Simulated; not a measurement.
# Ni3Ge: one candidate structure, part 2 of 2

Aim: relax Ni3Ge from this start, structure listed in a database for this formula (Pm-3m, No. 221), and see where it ends.

DFT PBE, scalar-relativistic, plane waves, PAW.

### Step 4. The relaxation

Contents of input.yaml:

```yaml
crystal:
  lattice:
    - [3.5767475033, 0.0, 0.0]
    - [0.0, 3.5767475033, 0.0]
    - [0.0, 0.0, 3.5767475033]
  atoms:
    - { symbol: Ni, position: [0.5, 0.0, 0.5] }
    - { symbol: Ni, position: [0.0, 0.5, 0.5] }
    - { symbol: Ni, position: [0.5, 0.5, 0.0] }
    - { symbol: Ge, position: [0.0, 0.0, 0.0] }
basis:
  ecutwfc: 420
kpoints:
  mp_grid: { grid: [14, 14, 14] }
hamiltonian:
  xc: pbe
scf:
  occupations: { method: gaussian, width: 0.1 }
output:
  forces: true
  stress: true
  eigenvalues: true
  write_density: true
  write_potential: true
  elf: true
  volumetric_format: npy
relax:
  adjacent_minimum: "off"
  f_tol: 0.01
  max_steps: 80
  cell: { stress_tol: 0.05 }
```

Command:

```console
$ dft run input.yaml --threads 1 --pin off --max-ram 2560MiB --backend cpu --events-out ev --progress --plain --runs-dir out
```

Standard output (excerpt; [...] marks lines left out):

```text
Warning: RAYON_NUM_THREADS=1 ignored (pool sized by the plan → 1); use --threads N
[...]
Pseudopotentials: kind: paw
Pseudopotential: Ni, paw, valence charge 18, recommended cutoff 420 eV (normal), Ni.paw
Pseudopotential: Ge, paw, valence charge 14, recommended cutoff 420 eV (normal), Ge.paw
Functional definition: PBE
[...]
Crystal: 4 atoms, lattice volume = 45.758 Å³
Basis set: ecut = 420 eV, 895 PW (Γ), exchange–correlation on 48×48×48 points (8 copies of the dense FFT grid, shifted against one another)
Bands: 41, of which v1, the nominal top of the filled ones, is band 34 counted from 1 (33 counted from 0)
Symmetry: 48 space group operations
Space group: Pm-3m (ITA 221), of the structure as read, at distance tolerance 3.6e-5 Å
k-points: 120 of 2744
[...]
SCF iter   1: F=—  HF=-21815.290255 eV  |F-HF|=—  |Δ(HF+E_count)|=         —  Δρ=4.47e-3  dr2=8.81e-3  ethr=1.77e-3  ⟨swp⟩=5.5  Hψ=15784  notcnv=0  defer=41
[...]
--- Stress (GPa, compression-positive) ---
       -0.000778       0.000000       0.000000
        0.000000      -0.000778      -0.000000
        0.000000      -0.000000      -0.000778
  P = ⅓ Tr σ = -0.0008 GPa (-0.008 kbar)
--- Band table (eV; the first three rows and the last of 120) ---
[...]
--- Relaxed structure (3 steps of the walk, 3 accepted, 1 SCFs on fresh bases) ---
  F+E_penalty+E_count = -21815.28869511 eV   max|allowed force component| = 1.131e-29 eV/Å   (the final SCF, on the basis selected at the relaxed cell)
  cell:  # Å, volume = 45.8025 Å³
    - [3.5779113139428076, -4.513898307157584e-36, -1.2037062152420224e-35]
    - [-4.513898307157584e-36, 3.5779113139428076, 5.0154425635084264e-37]
    - [-8.024708101613482e-36, 5.0154425635084264e-37, 3.5779113139428076]
  atoms:
    - { symbol: Ni, position: [0.5, 5.203608546053659e-39, 0.5] }
    - { symbol: Ni, position: [-4.6010854360399797e-38, 0.5, 0.5] }
    - { symbol: Ni, position: [0.5, 0.5, -3.560363755702384e-39] }
    - { symbol: Ge, position: [9.421270204327019e-38, -3.4234266779456067e-38, 5.20360855880673e-39] }
```

It took 1.9 min on 1 thread of an x86-64 CPU, shared host; peak memory 0.5 GiB.

Relaxation path:

```csv
step,E - E(step 1) (eV/cell),largest force component (eV/Å),pressure (GPa),volume (Å³)
1,0.0000,0.0000,0.19,45.76
2,0.0000,0.0000,0.08,45.78
3,0.0000,0.0000,0.00,45.80
4,0.0000,0.0000,0.00,45.80
```

Step 1 is the start. Step 4 repeats the geometry before it on a plane-wave basis chosen anew for that cell, so its energy need not be comparable with the rows above.

|  | before | after | change |
| --- | --- | --- | --- |
| a (Å) | 3.577 | 3.578 | 0.0 % |
| b (Å) | 3.577 | 3.578 | 0.0 % |
| c (Å) | 3.577 | 3.578 | 0.0 % |
| volume (Å³/atom) | 11.44 | 11.45 | +0.1 % |
| shortest distance (Å) | 2.529 | 2.530 | 0.0 % |
| space group (0.01 Å) | Pm-3m | Pm-3m | same |

Forces and stress were held to the start's 48 operations: a distortion of lower symmetry was not tested.

Density in a lattice plane of the grid's cell (edges 3.58 and 3.58 Å, at 0.000 of the third edge), which holds Ni and Ge.

Ten even steps from '0' (0.16 e/Å³) to '9' (60.66 e/Å³):
```
642000000000000000000024
211000000000000000000011
000000000000000000000000
000000000000000000000000
000000000000000000000000
000000000000000000000000
000000000000100000000000
000000000012321000000000
000000000135753100000000
000000000247974200000000
000000000135753100000000
000000000012321000000000
000000000000100000000000
000000000000000000000000
000000000000000000000000
000000000000000000000000
000000000000000000000000
211000000000000000000011
642000000000000000000024
963100000000000000000136
```
Columns run along the first of these edges and rows up along the second, over one cell in 24 and 20 even steps from the bottom left corner. Atoms in the plane (fractional): Ni at (0.50, 0.50), Ge at (0.00, 0.00).

ELF in the same plane.

Ten even steps from '0' (0.02) to '9' (0.73):
```
000124444432223444442100
001234444332223344443210
122344544322222344544322
334445443222222234454443
444454432222222223445444
444444322223332222344444
444443222334443322234444
333322223456665432222333
222222223567876532222222
222222234578987543222222
222222223567876532222222
333322223456665432222333
444443222334443322234444
444444322223332222344444
444454432222222223445444
334445443222222234454443
122344544322222344544322
001234444332223344443210
000124444432223444442100
400023444432223444432000
```
Columns run along the first of these edges and rows up along the second, over one cell in 24 and 20 even steps from the bottom left corner. Atoms in the plane (fractional): Ni at (0.50, 0.50), Ge at (0.00, 0.00).

Both are smooth fields of the valence electrons: close to the nuclei they are not physical.

### Step 5. Results

What follows sums up all 2 parts. Changes of volume or cell count from the first structure of part 1.

Formation energies count from the elements, computed with the same settings in runs not shown here.

| quantity | value |
| --- | --- |
| cell | a = 3.578 Å, b = 3.578 Å, c = 3.578 Å, α = 90.00°, β = 90.00°, γ = 90.00° |
| space group | Pm-3m (No. 221) |
| volume | 11.45 Å³/atom |
| gap on the mesh | none (metal) |
| formation energy from the elements | -0.285 eV/atom |

What this shows: The space group stayed Pm-3m, and from the first guess the volume went from 11.00 to 11.45 Å³/atom. With -0.28 eV/atom it lies under the elements, which doesn't yet make it stable against other compounds of them. A spin-polarised run here lost its starting moments, which speaks against magnetism, though one start doesn't rule it out.
